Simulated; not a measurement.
# TiAl3Ni2: a trial structure relaxed, part 2 of 2

The task: take a trial cell of TiAl3Ni2 to zero force and stress.

DFT PBE, scalar-relativistic, plane waves, PAW.

### 4 Full relaxation

The end of the coarse run is made exact in the group found at a tolerance of 0.06 Å and reduced to its primitive cell. The moments had died out, so spin is switched off.

Contents of input.yaml:

```yaml
crystal:
  lattice:
    - [2.8300943934, 0.0, 0.0]
    - [0.0, 2.8300943934, 0.0]
    - [0.0, 0.0, 10.0771099848]
  atoms:
    - { symbol: Ti, position: [0.5, 0.5, 0.5] }
    - { symbol: Al, position: [0.0, 0.0, 0.6993001685] }
    - { symbol: Al, position: [0.0, 0.0, 0.0] }
    - { symbol: Al, position: [0.0, 0.0, 0.3006998315] }
    - { symbol: Ni, position: [0.5, 0.5, 0.8505041228] }
    - { symbol: Ni, position: [0.5, 0.5, 0.1494958772] }
basis:
  ecutwfc: 420
kpoints:
  mp_grid: { grid: [14, 14, 4] }
hamiltonian:
  xc: pbe
scf:
  occupations: { method: gaussian, width: 0.1 }
output:
  forces: true
  stress: true
  eigenvalues: true
  write_density: true
  write_potential: true
  elf: true
  volumetric_format: npy
relax:
  adjacent_minimum: "off"
  f_tol: 0.01
  max_steps: 80
  cell: { stress_tol: 0.05 }
```

Command:

```sh
$ dft run input.yaml --threads 1 --pin off --max-ram 2560MiB --backend cpu --events-out ev --progress --plain --runs-dir out
```

Output, cut to the lines that bear on the results:

```text
Warning: RAYON_NUM_THREADS=1 ignored (pool sized by the plan → 1); use --threads N
[...]
Pseudopotentials: kind: paw
Pseudopotential: Ti, paw, valence charge 12, recommended cutoff 420 eV (normal), Ti.paw
Pseudopotential: Al, paw, valence charge 3, recommended cutoff 420 eV (normal), Al.paw
Pseudopotential: Ni, paw, valence charge 18, recommended cutoff 420 eV (normal), Ni.paw
Functional definition: PBE
[...]
Crystal: 6 atoms, lattice volume = 80.712 Å³
Basis set: ecut = 420 eV, 1589 PW (Γ), exchange–correlation on 40×40×144 points (8 copies of the dense FFT grid, shifted against one another)
Bands: 35, of which v1, the nominal top of the filled ones, is band 29 counted from 1 (28 counted from 0)
Symmetry: 16 space group operations
Space group: P4/mmm (ITA 123), of the structure as read, at distance tolerance 4.3e-5 Å
k-points: 108 of 784
[...]
        0.000000       0.019029       0.000000
        0.000000       0.000000      -0.041992
  P = ⅓ Tr σ = -0.0013 GPa (-0.013 kbar)
--- Band table (eV; the first three rows and the last of 108) ---
[...]
--- Relaxed structure (5 steps of the walk, 5 accepted, 1 SCFs on fresh bases) ---
  F+E_penalty+E_count = -15795.08973749 eV   max|allowed force component| = 8.044e-4 eV/Å   (the final SCF, on the basis selected at the relaxed cell)
  cell:  # Å, volume = 80.7990 Å³
    - [2.880018805203492, -3.7837001698209085e-34, 0.0]
    - [-5.675550254731363e-34, 2.880018805203492, 0.0]
    - [0.0, 0.0, 9.741264777471285]
  atoms:
    - { symbol: Ti, position: [0.5, 0.5, 0.5] }
    - { symbol: Al, position: [-3.0641028131532116e-34, 2.5253594613900095e-36, 0.7018651381284342] }
    - { symbol: Al, position: [-3.829685470921972e-34, 1.3291365586263204e-37, -7.172705760023667e-21] }
    - { symbol: Al, position: [-4.425138649186564e-34, 2.5253594613900095e-36, 0.29813486187156574] }
    - { symbol: Ni, position: [0.5, 0.5, 0.8514400120108089] }
    - { symbol: Ni, position: [0.5, 0.5, 0.14855998798919093] }
```

Run time: 1.9 min. Hardware: 1 thread of Intel Xeon Platinum 8259CL at 2.50GHz (Skylake/Cascade Lake), shared host; peak memory 0.61 GiB.

Step by step:

| step | E - E(step 1) (eV/cell) | largest force component (eV/Å) | pressure (GPa) | volume (Å³) |
| --- | --- | --- | --- | --- |
| 1 | 0.0000 | 0.1594 | 0.11 | 80.71 |
| 2 | -0.0113 | 0.0180 | -0.53 | 81.15 |
| 3 | -0.0196 | 0.0355 | -0.14 | 80.93 |
| 4 | -0.0221 | 0.0176 | 0.00 | 80.80 |
| 5 | -0.0222 | 0.0008 | -0.01 | 80.80 |
| 6 | -0.0225 | 0.0008 | 0.00 | 80.80 |

Step 1 is the start. Step 6 repeats the geometry before it on a plane-wave basis chosen anew for that cell, so its energy need not be comparable with the rows above.

|  | before | after | change |
| --- | --- | --- | --- |
| a (Å) | 2.830 | 2.880 | +1.8 % |
| b (Å) | 2.830 | 2.880 | +1.8 % |
| c (Å) | 10.077 | 9.741 | -3.3 % |
| volume (Å³/atom) | 13.45 | 13.47 | +0.1 % |
| shortest distance (Å) | 2.505 | 2.498 | -0.3 % |
| space group (0.01 Å) | P4/mmm | P4/mmm | same |

The run keeps the 16 symmetry operations of the start, so it could not have lowered the symmetry.

Density in a lattice plane of the grid's cell (edges 2.88 and 9.74 Å, at 0.500 of the third edge), which holds Ti and Ni.

Ten even steps from '0' (0.14 e/Å³) to '9' (47.15 e/Å³):
```
00000000
00001000
00039300
00001000
00000000
00000000
00000000
00000000
00001000
00012100
00001000
00000000
00000000
00000000
00000000
00001000
00039300
00001000
00000000
00000000
```
Columns run along the first of these edges and rows up along the second, over one cell in 8 and 20 even steps from the bottom left corner. Atoms in the plane (fractional): Ti at (0.50, 0.50), Ni at (0.50, 0.85), Ni at (0.50, 0.15).

ELF in the same plane.

Ten even steps from ' ' (0.05) to '@' (0.66):
```
****--::::::--**
++--::==++==::--
==::::**@@**::::
++--::--==--::--
##**==::::::==**
%%%%**++++++**%%
@@%%++--::--++%%
%%**..........**
**::==@@@@@@==::
==::%%**  **%%::
**::==@@@@@@==::
%%**..........**
@@%%++--::--++%%
%%%%**++++++**%%
##**==::::::==**
++--::--==--::--
==::::**@@**::::
++--::==++==::--
****--::::::--**
####**++==++**##
```
Columns run along the first of these edges and rows up along the second, over one cell in 8 and 20 even steps from the bottom left corner. Atoms in the plane (fractional): Ti at (0.50, 0.50), Ni at (0.50, 0.85), Ni at (0.50, 0.15).

Both are smooth fields of the valence electrons: close to the nuclei they are not physical.

Maxima of ELF outside the ion cores: 0.77 beside Al, off the lines to its neighbours, 1.1 Å from Al; 0.52 in the shell around Al, 1.1 Å from Al; 0.49 on the Al–Al line, 1.1 Å from Al.

### 5 What came out

This closing draws on all 2 parts. Changes of volume or cell count from the first structure of part 1.

| quantity | value |
| --- | --- |
| symmetry at the end (tolerance 0.05 Å) | space group P4/mmm (No. 123) |
| conventional cell | a = 2.880 Å, b = 2.880 Å, c = 9.741 Å, α = 90.00°, β = 90.00°, γ = 90.00° |
| volume | 13.47 Å³/atom |
| energy over the elements | -0.58 eV/atom |
| gap on the mesh | none (metal) |

In words: The space group P4/mmm (No. 123) is kept, and the volume per atom shrinks by 0.5 % from the first guess. It lies below the elements, which doesn't yet make it stable: competing phases were not computed in this session. No finished test with a distortion of lower symmetry is shown, so the end may be a saddle point. A spin-polarised run here lost its starting moments, which speaks against magnetism, though one start doesn't rule it out. Other magnetic orders were not searched.
